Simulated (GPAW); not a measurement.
Runs of GPAW 26.7.0 on InSb3. It takes space group Pm-3m (No. 221, cubic). Conventional cell: a = 4.806 Å, b = 4.806 Å, c = 4.806 Å, α = 90.00°, β = 90.00°, γ = 90.00°. Sb (site symmetry 4/mmm) has 8 Sb at 3.40 Å and 4 In at 3.40 Å as nearest neighbours. In (site symmetry m-3m) has 12 Sb at 3.40 Å as nearest neighbours. The cell comes from a database or a generator and needn't be the stable form of this composition.

```csv
level,gap on the mesh (eV),pressure (GPa),relaxed volume (Å³/atom)
PBEsol+D3,none,0.0,(a)
PBEsol+D4,none,-0.1,25.63
PBEsol,none,0.0,(b)
PBEsol+D3(BJ)+ATM,none,-0.1,25.28
PBEsol+D3(BJ),none,-0.1,25.14
```

Alike in all rows: task relaxation of cell and atoms; potentials or basis PAW data sets generated in the run's folder for this functional, pw; no spin polarisation; cell relaxed; k mesh 5 × 5 × 5; cutoff (eV) 600; smearing fermi-dirac 0.05 eV.

Task: Fill in the values left out.

Result: (a) 25.81; (b) 26.36.

Caveats: the real-space grid changes only in steps as the cell moves; pairwise dispersion overbinds metals, which lowers pressure and volume (some runs).

A k mesh can miss the band edges, and the runs leave out spin-orbit coupling on In, Sb.

A gap of «none» marks a metal or a gap under the smearing width.

Runs at the PBE level aren't shown here.

Time and hardware: 5 timed runs behind this (inputs of 4 atoms) needed 91 to 99 s of wall time each (median 96 s), on one thread of Arm Neoverse V2. For example: PBEsol cell relaxation, 91 s; PBEsol+D3 cell relaxation, 94 s; PBEsol+D4 cell relaxation, 96 s; PBEsol+D3(BJ) cell relaxation, 99 s. This isn't a like-for-like benchmark. The hosts were shared with other jobs.
